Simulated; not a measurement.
Crystal: KPbO3.

```
Pb K O
1.0
     4.36078    0.00000    0.00000
     0.00000    4.36078    0.00000
     0.00000    0.00000    4.36078
Pb K O
1 1 3
Direct
  0.50000 0.50000 0.50000
  0.00000 0.00000 0.00000
  0.00000 0.50000 0.50000
  0.50000 0.00000 0.50000
  0.50000 0.50000 0.00000
```

The cell comes from a database or a generator and needn't be the stable form of this composition.

- Program: an electronic-structure code
- Task: relaxation of cell and atoms
- Functional: LDA
- Potentials or basis: built-in PAW
- Cutoff: 420 eV (not typed: the program's choice for these potentials)
- k mesh: 6 × 6 × 6
- Occupations: fermi-dirac, width 0.05 eV
- Spin: no spin polarisation

At the start: volume 16.59 Å³/atom.

Task: How do energy, volume and symmetry change on relaxing?

Result: It ends after 6 steps and the volume is 14.99 Å³/atom (-9.6 %); space group Pm-3m (No. 221, to 0.05 Å).

Step by step:
```
step  energy change (eV)  largest force (eV/Å)  volume (Å³)
   1              0.0000                0.0000        82.93
   2             -0.2316                0.0000        75.19
   3             -0.2311                0.0000        75.29
   4             -0.2115                0.0000        75.29
   5             -0.2136                0.0000        74.93
   6             -0.2124                0.0000        74.93
```

Final structure:
```cif
data_structure
_symmetry_space_group_name_H-M 'P 1'
_symmetry_Int_Tables_number 1
_cell_length_a 4.2158
_cell_length_b 4.2158
_cell_length_c 4.2158
_cell_angle_alpha 90.000
_cell_angle_beta 90.000
_cell_angle_gamma 90.000
_cell_volume 74.93
loop_
_atom_site_label
_atom_site_type_symbol
_atom_site_fract_x
_atom_site_fract_y
_atom_site_fract_z
_atom_site_occupancy
Pb1 Pb 0.50000 0.50000 0.50000 1
K1 K 0.00000 0.00000 0.00000 1
O1 O 0.00000 0.50000 0.50000 1
O2 O 0.50000 0.00000 0.50000 1
O3 O 0.50000 0.50000 0.00000 1
```

Caveat: the plane-wave basis is chosen anew once the cell has moved, so the energies of steps on either side of that aren't comparable; the pressure holds a Pulay correction of +0.7 GPa for the finite cutoff; an odd number of electrons without spin polarisation forces a metal; a magnetic or distorted state may lie lower; the PAW data sets come from PBE, with cores solved anew for the run's functional, which leaves a small shift of forces and pressure.

Cost: the LDA cell relaxation behind this (5 atoms in its input) needed 21 s of wall time on 2 threads of Intel Xeon at 2.5 GHz (Skylake/Cascade Lake), with a peak memory of 0.41 GiB. Command: `dft run input.yaml --threads 2 --pin off --max-ram 5632MiB --backend cpu --events-out ev --progress --plain --runs-dir out`. The host was shared, and the program was a development build.
